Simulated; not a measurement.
# Ti3O4: relaxation and properties

Aim: for Ti3O4, relax cell and atoms, see whether it has a gap, which orbitals make up the states near it and how charge is shared and compare with the cell as listed.

Program: an electronic-structure code. Level of theory: DFT r2SCAN, scalar-relativistic, plane waves, PAW. These are calculated values, not measurements.

**1. The starting structure**

Symmetry: I4/mmm, No. 139, tetragonal system. The conventional cell has a = 4.132 Å, b = 4.132 Å, c = 8.178 Å, α = 90.00°, β = 90.00°, γ = 90.00°. Ti (site symmetry -4m2) has 6 O at 2.04 to 2.07 Å in its first shell of neighbours. Ti (site symmetry 4/mmm) has 6 O at 2.07 to 2.09 Å in its first shell of neighbours. O (site symmetry mmm) is surrounded by 4 Ti at 2.04 to 2.07 Å. Around O (site symmetry 4mm) lie 5 Ti at 2.07 to 2.09 Å.

As a file:

```cif
data_structure
_symmetry_space_group_name_H-M 'P 1'
_symmetry_Int_Tables_number 1
_cell_length_a 5.0256
_cell_length_b 5.0256
_cell_length_c 5.0256
_cell_angle_alpha 131.455
_cell_angle_beta 131.455
_cell_angle_gamma 71.091
_cell_volume 69.81
loop_
_atom_site_label
_atom_site_type_symbol
_atom_site_fract_x
_atom_site_fract_y
_atom_site_fract_z
_atom_site_occupancy
Ti1 Ti 0.25000 0.75000 0.50000 1
Ti2 Ti 0.50000 0.50000 0.00000 1
Ti3 Ti 0.75000 0.25000 0.50000 1
O1 O 0.00000 0.50000 0.50000 1
O2 O 0.24412 0.24412 0.00000 1
O3 O 0.50000 0.00000 0.50000 1
O4 O 0.75588 0.75588 0.00000 1
```

Source of the structure: the Materials Project (structure only).

**2. Quick check of gap, pressure and forces**

File input.yaml:

```yaml
crystal:
  lattice:
    - [-2.06590889, 2.06590889, 4.08913398]
    - [2.06590889, -2.06590889, 4.08913398]
    - [2.06590889, 2.06590889, -4.08913398]
  atoms:
    - { symbol: Ti, position: [0.25, 0.75, 0.5], spin: 1.0 }
    - { symbol: Ti, position: [0.5, 0.5, 0.0], spin: 1.0 }
    - { symbol: Ti, position: [0.75, 0.25, 0.5], spin: 1.0 }
    - { symbol: O, position: [0.0, 0.5, 0.5] }
    - { symbol: O, position: [0.24411514, 0.24411514, 0.0] }
    - { symbol: O, position: [0.5, 0.0, 0.5] }
    - { symbol: O, position: [0.75588486, 0.75588486, 0.0] }
basis:
  ecutwfc: 500
kpoints:
  mp_grid: { grid: [6, 6, 6] }
hamiltonian:
  xc: r2scan
scf:
  occupations: { method: gaussian, width: 0.1 }
  lower_state_search: "off"
output:
  forces: true
  stress: true
  eigenvalues: true
  populations: true
magnetization:
  spin_polarized: true
```

Launch:

```bash
$ dft run input.yaml --threads 2 --pin off --max-ram 5120MiB --backend cpu --events-out ev --progress --plain --runs-dir out
```

Log, cut to the lines that bear on the results:

```text
Warning: RAYON_NUM_THREADS=2 ignored (pool sized by the plan → 2); use --threads N
[...]
Pseudopotentials: kind: paw
Pseudopotential: Ti, paw, valence charge 12, recommended cutoff 500 eV (meta_gga), Ti.paw
Pseudopotential: O, paw, valence charge 6, recommended cutoff 500 eV (meta_gga), O.paw
Functional definition: r2SCAN
[...]
Crystal: 7 atoms, lattice volume = 69.809 Å³
Basis set: ecut = 500 eV, 1775 PW (Γ), exchange–correlation on 160×160×160 points (64 copies of the dense FFT grid, shifted against one another)
Bands: 39, of which v1, the nominal top of the filled ones, is band 30 counted from 1 (29 counted from 0)
Symmetry: 16 space group operations
Space group: I4/mmm (ITA 139), of the structure as read, at distance tolerance 4.1e-5 Å
Magnetic group: BNS 139.531 (UNI 1191), of the structure as read, at distance tolerance 4.1e-5 Å
k-points: 30 of 216
[...]
Starting moments: Σ|m| = 3 μB on 3 of 7 sites
[...]
SCF iter   1: F=-9796.801294 eV  HF=-9797.213034 eV  |F-HF|=4.12e-1  |Δ(HF+E_count)|=         —  Δρ=6.03e-2 (↑3.81e-2 ↓6.03e-2)  dr2=2.59e0  dr2_τ=1.01e-1  dr2_m=1.00e0  M=0.909 μB ∫|m|=1.245 μB  β_m=0.30  ethr=3.10e-3  ⟨swp⟩=5.9  Hψ=9373  notcnv=0
[...]
spin=Collinear: Kerker preconditioning applied to the charge; magnetization (m = ρ↑ − ρ↓) channel mixes plain (no charge-response kernel on spin).
[...]
spin-set hold released at iteration 9 (site moments contracting): the magnetisation degrees of freedom join the quasi-Newton model from the next iteration; the mixer history was flushed
[...]
WARN: the starting moments were not kept: the SCF closed with an absolute magnetisation of 3.9e-5 μB, where they sum to 3 μB in size (3 sites). That is at most 0.1 of that sum. Measured as dr2_m measures the in/out step, that magnetisation stands 2.5e-10 eV from none, at or under the [...]
SCF converged after 22 iterations
Magnetization: 0.0000 μB (30.0000 up, 30.0000 down)
Absolute magnetization: 0.0000 μB (∫|ρ↑−ρ↓|, with the PAW one-centre terms)
Spin contamination: 0.0000 ħ² per cell (⟨S²⟩ above its minimum at these occupations)
Per-site moments (μB) at R_I (Å): [(7.409946751723707e-6, 0.843383883375), (2.2888352705511307e-6, 0.8521874171250001), (7.409946751746793e-6, 0.843383883375), (-4.784160189692272e-6, 0.843383883375), (-1.15745569390253e-6, 0.852418633625182), (-4.784160189818781e-6, 0.843383883375), [...]
Free energy (F): -9798.267603 eV
[...]
E sigma→0 (E₀):  -9798.263499 eV
Entropy (-TS):   -0.008207 eV (-1.172 meV/atom)
Fermi energy:    14.871320 eV
[...]
--- Forces (eV/Å), atoms counted from 1 ---
  atom   1  Ti    -0.00000000     0.00000000     0.00000000
  atom   2  Ti     0.00000000     0.00000000     0.00000000
  atom   3  Ti     0.00000000     0.00000000    -0.00000000
  atom   4  O      0.00000000    -0.00000000    -0.00000000
  atom   5  O      0.00000000    -0.00000000     0.05152109
  atom   6  O      0.00000000     0.00000000    -0.00000000
  atom   7  O     -0.00000000     0.00000000    -0.05152109
[...]
--- Stress (GPa, compression-positive) ---
       -1.503482       0.000000       0.000000
        0.000000      -1.503482      -0.000000
        0.000000      -0.000000      -2.119088
  P = ⅓ Tr σ = -1.7087 GPa (-17.087 kbar)
--- Band table (eV; the first three rows and the last of 60) ---
[...]
--- Löwdin populations: 7 sites ---
  site symbol       q [e]    m [muB]
     0     Ti     10.9704     0.0000
     1     Ti     10.9874     0.0000
     2     Ti     10.9704     0.0000
     3      O      6.7312    -0.0000
     4      O      6.6998    -0.0000
     5      O      6.7312    -0.0000
     6      O      6.6998    -0.0000
  spilling = 0.003497 (of n_electrons = 60.000000)
```

It took 33 s on 2 threads of Arm Neoverse V2, shared host; peak memory 0.74 GiB.

Per atom:

```
atom  Löwdin electrons
 Ti1             10.97
 Ti2             10.99
 Ti3             10.97
  O4              6.73
  O5              6.70
  O6              6.73
  O7              6.70
```

The Löwdin counts miss 0.21 of the 60 electrons, which the atomic orbitals do not span, so they are no charges.

The probe gives pressure -1.7 GPa, largest force 0.05 eV/Å, gap on this mesh none (metal). The gap decides the next run's mesh: 12×12×12 points.

**3. The relaxation**

File input.yaml:

```yaml
crystal:
  lattice:
    - [-2.06590889, 2.06590889, 4.08913398]
    - [2.06590889, -2.06590889, 4.08913398]
    - [2.06590889, 2.06590889, -4.08913398]
  atoms:
    - { symbol: Ti, position: [0.25, 0.75, 0.5] }
    - { symbol: Ti, position: [0.5, 0.5, 0.0] }
    - { symbol: Ti, position: [0.75, 0.25, 0.5] }
    - { symbol: O, position: [0.0, 0.5, 0.5] }
    - { symbol: O, position: [0.24411514, 0.24411514, 0.0] }
    - { symbol: O, position: [0.5, 0.0, 0.5] }
    - { symbol: O, position: [0.75588486, 0.75588486, 0.0] }
basis:
  ecutwfc: 500
kpoints:
  mp_grid: { grid: [12, 12, 12] }
hamiltonian:
  xc: r2scan
scf:
  occupations: { method: gaussian, width: 0.1 }
output:
  forces: true
  stress: true
  eigenvalues: true
relax:
  adjacent_minimum: "off"
  f_tol: 0.005
  max_steps: 80
  cell: { stress_tol: 0.05 }
```

Launch:

```bash
$ dft run input.yaml --threads 2 --pin off --max-ram 5120MiB --backend cpu --events-out ev --progress --plain --runs-dir out
```

Log:

```text
Warning: RAYON_NUM_THREADS=2 ignored (pool sized by the plan → 2); use --threads N
Engine: dft, aarch64-unknown-linux-gnu
[... 4 set-up lines as earlier in the session ...]
  parameter k0 = 0.174
  parameter k1 = 0.065
  parameter a1 = 4.9479
  exchange = r2scan_x(k0 = k0, k1 = k1, a1 = a1)
  correlation = r2scan_c
Crystal: 7 atoms, lattice volume = 69.809 Å³
Basis set: ecut = 500 eV, 1775 PW (Γ), exchange–correlation on 160×160×160 points (64 copies of the dense FFT grid, shifted against one another)
Bands: 37, of which v1, the nominal top of the filled ones, is band 30 counted from 1 (29 counted from 0)
[... 2 set-up lines as earlier in the session ...]
k-points: 163 of 1728
Non-local potential: Ti, projectors of the file, l = 0: 3, l = 1: 2, l = 2: 3, l = 3: 1
Non-local potential: O, projectors of the file, l = 0: 2, l = 1: 2, l = 2: 1
PAW form: soft (Blöchl's): semilocal exchange-correlation on the pseudo side does not see the compensation charge
PAW frozen core: Ti, regenerated for the run's functional (the file was generated under x = pbe(κ = 0.804, μ = 0.2195149727645171), c = pbe(β = 0.06672455060314922))
PAW frozen core: O, regenerated for the run's functional (the file was generated under x = pbe(κ = 0.804, μ = 0.2195149727645171), c = pbe(β = 0.06672455060314922))
PAW one-centre angular grid: Ti, 590 points (default); XC on 160 Gauss nodes
PAW one-centre angular grid: O, 302 points (default); XC on 160 Gauss nodes
Initial density: superposition of atomic densities (neutral atoms: chi_scale 0, normalization atom), corrected by the library's trained network
Initial wavefunctions: pseudopotential atomic-orbital guess
Functional: x = r2scan, c = r2scan; τ floored in thin density (d = 2e-4 eV/Å³)
SCF iter   1: F=—  HF=-9798.021761 eV  |F-HF|=—  |Δ(HF+E_count)|=         —  Δρ=2.19e-2  dr2=3.66e-1  dr2_τ=3.77e-1  ethr=1.77e-3  ⟨swp⟩=5.2  Hψ=23480  notcnv=0
preconditioner: auto → LDOS  [metal: Δε(μ)=0.011 eV  Ē_g=11.050 eV  σ=0.100 eV  W_gap=0.06  n_scr=22 (ndim 8)  ℏωp=26.7 eV  f_vac=0.022  D(μ)=2.54/eV (n_scr^D=14)  β→1.0]
SCF iter   2: F=—  HF=-9798.282340 eV  |F-HF|=—  |Δ(HF+E_count)|=   2.61e-1  Δρ=1.66e-2  dr2=1.56e-1  dr2_τ=2.86e-2  ethr=6.09e-4  ⟨swp⟩=3.0  Hψ=13377  notcnv=0  defer=231
SCF iter   3: F=—  HF=-9798.249843 eV  |F-HF|=—  |Δ(HF+E_count)|=   3.25e-2  Δρ=4.13e-3  dr2=1.11e-2  dr2_τ=1.33e-3  ethr=2.60e-4  ⟨swp⟩=2.1  Hψ=9429  notcnv=0  defer=231
SCF iter   4: F=—  HF=-9798.247969 eV  |F-HF|=—  |Δ(HF+E_count)|=   1.87e-3  Δρ=7.39e-4  dr2=3.13e-4  dr2_τ=5.46e-5  ethr=1.86e-5  ⟨swp⟩=2.0  Hψ=9677  notcnv=0  defer=213
SCF iter   5: F=—  HF=-9798.247936 eV  |F-HF|=—  |Δ(HF+E_count)|=   3.27e-5  Δρ=1.16e-4  dr2=5.54e-6  dr2_τ=8.60e-7  ethr=5.22e-7  ⟨swp⟩=2.3  Hψ=9782  notcnv=0  defer=213
SCF iter   6: F=—  HF=-9798.247936 eV  |F-HF|=—  |Δ(HF+E_count)|=   1.19e-8  Δρ=2.86e-5  dr2=6.13e-7  dr2_τ=2.10e-8  ethr=9.23e-9  ⟨swp⟩=2.0  Hψ=9151  notcnv=0  defer=213
SCF iter   7: F=-9798.247936 eV  HF=-9798.247936 eV  |F-HF|=6.20e-9  |Δ(HF+E_count)|=   1.31e-7  Δρ=4.68e-6  dr2=1.40e-8  dr2_τ=5.80e-9  ethr=1.67e-10  ⟨swp⟩=10.5  Hψ=26296  notcnv=0
SCF 1 converged in 7 iterations: F = -9798.247936 eV  dr2 = 1.40e-8
relax step   1: F+E_penalty+E_count = -9798.24793623 eV  Δ(F+E_penalty+E_count) = +0.000e0 eV  max|allowed force component| = 8.426e-2 eV/Å  Δτ_max = 0.0000 Å  P = -1.575 GPa  Ω = 69.809 Å³  (7 SCF iters, dr2 threshold 1.00e-7 eV, accepted)
Crystal: 7 atoms, lattice volume = 69.502 Å³
Initial density: handed on by an earlier stage of this run
Initial wavefunctions: those handed on with the density
iter 1 solved again at ethr=3.44e-7 eV; its pass at ethr=3.10e-3 eV (dr2=2.07e-4 eV) is discarded
SCF iter   1: F=—  HF=-9798.249315 eV  |F-HF|=—  |Δ(HF+E_count)|=         —  Δρ=4.33e-4  dr2=1.69e-4  dr2_τ=1.22e-3  ethr=3.44e-7  ⟨swp⟩=2.0  Hψ=31987  notcnv=0
preconditioner: auto → LDOS  [metal: Δε(μ)=0.003 eV  Ē_g=10.718 eV  σ=0.100 eV  W_gap=0.02  n_scr=22 (ndim 8)  ℏωp=26.7 eV  f_vac=0.022  D(μ)=2.40/eV (n_scr^D=14)  β→1.0]
SCF iter   2: F=—  HF=-9798.250327 eV  |F-HF|=—  |Δ(HF+E_count)|=   1.01e-3  Δρ=1.95e-4  dr2=2.00e-5  dr2_τ=3.02e-6  ethr=2.81e-7  ⟨swp⟩=2.0  Hψ=10423  notcnv=0
SCF iter   3: F=—  HF=-9798.250322 eV  |F-HF|=—  |Δ(HF+E_count)|=   4.86e-6  Δρ=4.96e-5  dr2=1.21e-6  dr2_τ=1.27e-7  ethr=3.33e-8  ⟨swp⟩=2.0  Hψ=8977  notcnv=0
SCF iter   4: F=-9798.250322 eV  HF=-9798.250322 eV  |F-HF|=4.08e-8  |Δ(HF+E_count)|=   7.79e-8  Δρ=1.39e-5  dr2=6.95e-8  dr2_τ=2.51e-8  ethr=1.17e-9  ⟨swp⟩=6.5  Hψ=25449  notcnv=0
SCF 2 converged in 4 iterations: F = -9798.250322 eV  dr2 = 6.95e-8
relax step   2: F+E_penalty+E_count = -9798.25032195 eV  Δ(F+E_penalty+E_count) = -2.386e-3 eV  max|allowed force component| = 2.970e-2 eV/Å  Δτ_max = 0.0014 Å  P = -0.441 GPa  Ω = 69.502 Å³  energy of the carried Pulay correction = +2.465e-4 eV  (4 SCF iters, dr2 threshold 7.00e-7 eV, accepted)
Crystal: 7 atoms, lattice volume = 69.386 Å³
iter 1 solved again at ethr=5.68e-8 eV; its pass at ethr=3.10e-3 eV (dr2=3.41e-5 eV) is discarded
SCF iter   1: F=—  HF=-9798.250463 eV  |F-HF|=—  |Δ(HF+E_count)|=         —  Δρ=1.87e-4  dr2=2.92e-5  dr2_τ=2.37e-4  ethr=5.68e-8  ⟨swp⟩=2.0  Hψ=31426  notcnv=0
preconditioner: auto → LDOS  [metal: Δε(μ)=0.005 eV  Ē_g=10.726 eV  σ=0.100 eV  W_gap=0.03  n_scr=22 (ndim 8)  ℏωp=26.7 eV  f_vac=0.022  D(μ)=2.40/eV (n_scr^D=14)  β→1.0]
SCF iter   2: F=—  HF=-9798.250614 eV  |F-HF|=—  |Δ(HF+E_count)|=   1.52e-4  Δρ=8.07e-5  dr2=3.27e-6  dr2_τ=5.03e-7  ethr=4.87e-8  ⟨swp⟩=2.0  Hψ=10616  notcnv=0
SCF iter   3: F=-9798.250613 eV  HF=-9798.250614 eV  |F-HF|=1.21e-7  |Δ(HF+E_count)|=   8.34e-7  Δρ=2.08e-5  dr2=2.31e-7  dr2_τ=1.85e-8  ethr=1.17e-9  ⟨swp⟩=6.2  Hψ=25843  notcnv=0
SCF 3 converged in 3 iterations: F = -9798.250613 eV  dr2 = 2.31e-7
relax step   3: F+E_penalty+E_count = -9798.25061350 eV  Δ(F+E_penalty+E_count) = -2.915e-4 eV  max|allowed force component| = 1.616e-3 eV/Å  Δτ_max = 0.0009 Å  P = +0.009 GPa  Ω = 69.386 Å³  energy of the carried Pulay correction = +3.398e-4 eV  (3 SCF iters, dr2 threshold 7.00e-7 eV, accepted)
Initial wavefunctions: pseudopotential atomic-orbital guess (no wavefunctions were taken with the density)
iter 1 solved again at ethr=1.68e-8 eV; its pass at ethr=3.10e-3 eV (dr2=1.01e-5 eV) is discarded
SCF iter   1: F=—  HF=-9798.250284 eV  |F-HF|=—  |Δ(HF+E_count)|=         —  Δρ=2.87e-5  dr2=2.50e-7  dr2_τ=2.30e-7  ethr=1.68e-8  ⟨swp⟩=4.4  Hψ=41534  notcnv=0
SCF iter   2: F=—  HF=-9798.250283 eV  |F-HF|=—  |Δ(HF+E_count)|=   1.42e-6  Δρ=1.27e-5  dr2=6.02e-8  dr2_τ=1.33e-8  ethr=4.16e-10  ⟨swp⟩=2.1  Hψ=10530  notcnv=0
SCF iter   3: F=—  HF=-9798.250283 eV  |F-HF|=—  |Δ(HF+E_count)|=   2.04e-8  Δρ=1.92e-6  dr2=1.54e-9  dr2_τ=2.32e-10  ethr=1.00e-10  ⟨swp⟩=2.0  Hψ=10457  notcnv=0
SCF iter   4: F=—  HF=-9798.250283 eV  |F-HF|=—  |Δ(HF+E_count)|=  1.46e-10  Δρ=4.45e-7  dr2=9.56e-11  dr2_τ=1.86e-11  ethr=2.56e-12  ⟨swp⟩=2.0  Hψ=10386  notcnv=0
SCF iter   5: F=-9798.250283 eV  HF=-9798.250283 eV  |F-HF|=0.00e0  |Δ(HF+E_count)|=  7.28e-12  Δρ=1.28e-7  dr2=7.61e-12  dr2_τ=1.69e-12  ethr=1.00e-12  ⟨swp⟩=6.2  Hψ=22232  notcnv=0
SCF 4 converged in 5 iterations: F = -9798.250283 eV  dr2 = 7.61e-12
relax step   4: F+E_penalty+E_count = -9798.25028263 eV  Δ(F+E_penalty+E_count) = +3.309e-4 eV  max|allowed force component| = 1.583e-3 eV/Å  Δτ_max = 0.0000 Å  P = +0.011 GPa  Ω = 69.386 Å³  stress off target by 2.21e-2 GPa  SCF on the basis re-selected at this cell (its energy is not comparable with the rows above)  (5 SCF iters)
basis re-selected at this cell: Δ(F+E_penalty+E_count) = +3.309e-4 eV, ΔP = +0.002 GPa vs the last step (what re-selecting the basis moved, of the pressure what is left beyond the Pulay correction that the steps carried, after the strain that the cell walked since its last selection, with what the two solves' SCF thresholds leave and, on support functions, any second-order correction that the steps lacked; it is no measure of the basis error at this ecutwfc). This SCF's stress stands 2.21e-2 GPa from its target on what of the cell is left free (relax.cell.stress_tol is 5.00e-2 GPa) and its largest allowed force component is 1.58e-3 eV/Å (relax.f_tol is 5.00e-3 eV/Å): within both
SCF converged after 5 iterations
Free energy (F): -9798.250283 eV
Harris-Foulkes:  -9798.250283 eV  (|F-HF|=0.00e0)
Internal energy: -9798.238276 eV  (E = F + TS)
E sigma→0 (E₀):  -9798.244279 eV
Entropy (-TS):   -0.012007 eV (-1.715 meV/atom)
Fermi energy:    14.968553 eV
--- Per-component energies (eV) ---
  E_band       = -454.644174
  E_kinetic    = 1535.345680
  E_local      = -3506.395803  (includes V_loc(G=0)·N_el)
  E_nonlocal   = 209.736298
  E_hartree    = 1384.294857
  E_xc         = -578.084014
  E_vxc        = -828.302787  (∫ρ·V_xc dr)
  E_paw        = -3810.383458  (= ΣΔE_a)
  E_vpaw       = -687.780125  (= ΣTr[D̂ρ^β])
  E_aug_tail   = 0.004294  (compensation charges beyond the density's cutoff)
  E_vtau       = 54.158629  (kinetic-family band-sum trace: ∫τ·v_τ [+ j·A + Jᵃ·Aᵃ] dr)
  E_ewald      = -5031.867996
  E_core_change = -0.888135  (= ΣΔE_core)
  E_smearing   = -0.012007  (= −TS)
  E_closure    = -0.000000  (closes the sum)
  Σ components = -9798.250283   (vs F -9798.250283, Δ=0.00e0)
--- Forces (eV/Å), atoms counted from 1 ---
  atom   1  Ti    -0.00000000     0.00000000    -0.00000000
  atom   2  Ti     0.00000000    -0.00000000    -0.00000000
  atom   3  Ti     0.00000000     0.00000000     0.00000000
  atom   4  O      0.00000000    -0.00000000     0.00000000
  atom   5  O     -0.00000000     0.00000000     0.00158346
  atom   6  O     -0.00000000     0.00000000     0.00000000
  atom   7  O     -0.00000000    -0.00000000    -0.00158346
  max |Σ_I F_I| component: 5.20e-18 eV/Å
--- Stress (GPa, compression-positive) ---
        0.022116       0.000000       0.000000
        0.000000       0.022116      -0.000000
        0.000000      -0.000000      -0.012524
  P = ⅓ Tr σ = 0.0106 GPa (0.106 kbar)
--- Band table (eV; the first three rows and the last of 163) ---
  k-point 0: bands = ["-45.7703", "-45.6575", "-45.5348", "-21.1785", "-21.1530", "-21.1530", "-21.0114", "-20.9586", "-20.9586", "-20.7430", "-20.7430", "-20.6095", "-8.0531", "-7.3218", "-6.7620", "-5.9769", "7.5228", "7.5975", "7.5975", "7.6884", "8.2006", "8.2006", "8.2182", "9.0671", "9.0671", "10.3510", "10.6546", "10.6546", "12.1546", "14.3126", "14.3126", "15.4445", "15.4584", "15.4584", "15.8429", "16.2323", "16.6400"]
  k-point 1: bands = ["-45.7661", "-45.6605", "-45.5358", "-21.2103", "-21.1320", "-21.1260", "-21.0596", "-20.9696", "-20.9170", "-20.7723", "-20.7372", "-20.6072", "-7.9818", "-7.2780", "-6.7260", "-5.9640", "7.3310", "7.4949", "7.6065", "7.7189", "7.7723", "8.2078", "8.5549", "8.7373", "8.9082", "10.2688", "10.4092", "10.5634", "12.4726", "14.3629", "14.3802", "15.4810", "15.4833", "15.6139", "16.1584", "16.3610", "16.6218"]
  k-point 2: bands = ["-45.7546", "-45.6685", "-45.5386", "-21.2678", "-21.1281", "-21.1014", "-21.0520", "-21.0114", "-20.8651", "-20.8391", "-20.7228", "-20.6034", "-7.7837", "-7.1578", "-6.6276", "-5.9286", "6.8697", "7.1797", "7.4114", "7.6444", "7.7488", "7.9942", "8.1801", "8.5093", "8.6621", "9.8807", "10.0394", "10.4295", "13.2101", "14.5166", "14.5730", "15.6172", "15.6733", "15.9222", "16.5846", "16.6113", "16.6497"]
  k-point 162: bands = ["-45.7483", "-45.6583", "-45.5566", "-21.2269", "-21.2269", "-21.0970", "-20.9530", "-20.8181", "-20.8181", "-20.8081", "-20.8081", "-20.7624", "-7.6728", "-7.5517", "-6.4475", "-6.4440", "7.0830", "7.3212", "7.3212", "7.6164", "9.0179", "9.0179", "9.2482", "9.3877", "9.3877", "9.6607", "10.2018", "10.2018", "12.4733", "12.5124", "12.5124", "14.9463", "16.0519", "16.4445", "16.4590", "16.4590", "17.0011"]
--- Relaxed structure (3 steps of the walk, 3 accepted, 1 SCFs on fresh bases) ---
  F+E_penalty+E_count = -9798.25028263 eV   max|allowed force component| = 1.583e-3 eV/Å   (the final SCF, on the basis selected at the relaxed cell)
  cell:  # Å, volume = 69.3863 Å³
    - [-2.0621795918807115, 2.0621795918807115, 4.079066720530857]
    - [2.0621795918807115, -2.0621795918807115, 4.079066720530857]
    - [2.0621795918807115, 2.0621795918807115, -4.079066720530857]
  atoms:
    - { symbol: Ti, position: [0.25, 0.75, 0.49999999999999994] }
    - { symbol: Ti, position: [0.5, 0.5, -4.616931217540577e-35] }
    - { symbol: Ti, position: [0.75, 0.25, 0.49999999999999994] }
    - { symbol: O, position: [-5.681619582471616e-21, 0.49999999999999994, 0.49999999999999994] }
    - { symbol: O, position: [0.24439982788961645, 0.24439982788961645, 1.4841949497095093e-34] }
    - { symbol: O, position: [0.49999999999999994, -5.681619582471528e-21, 0.49999999999999994] }
    - { symbol: O, position: [0.7556001721103837, 0.7556001721103837, 1.8188089352636874e-34] }
```

Wall time 95 s (2 threads of Arm Neoverse V2, shared host); peak memory 0.94 GiB.

Step by step:

```
step  energy from step 1 (eV/cell)  largest force component (eV/Å)  pressure (GPa)  volume (Å³)
   1                        0.0000                          0.0843           -1.57        69.81
   2                       -0.0024                          0.0297           -0.44        69.50
   3                       -0.0027                          0.0016            0.01        69.39
   4                       -0.0023                          0.0016            0.01        69.39
```

Step 1 is the start. Step 4 repeats the geometry before it on a plane-wave basis chosen anew for that cell, so its energy need not be comparable with the rows above.

Lengths and angles in the start's conventional setting:

|  | before | after | change |
| --- | --- | --- | --- |
| a (Å) | 4.132 | 4.124 | -0.2 % |
| b (Å) | 4.132 | 4.124 | -0.2 % |
| c (Å) | 8.178 | 8.158 | -0.2 % |
| volume (Å³/atom) | 9.97 | 9.91 | -0.6 % |
| shortest distance (Å) | 2.045 | 2.040 | -0.2 % |
| space group (0.01 Å) | I4/mmm | I4/mmm | same |

Forces and stress were held to the start's 16 operations: a distortion of lower symmetry was not tested.

(Continued in part 2 of 2.)
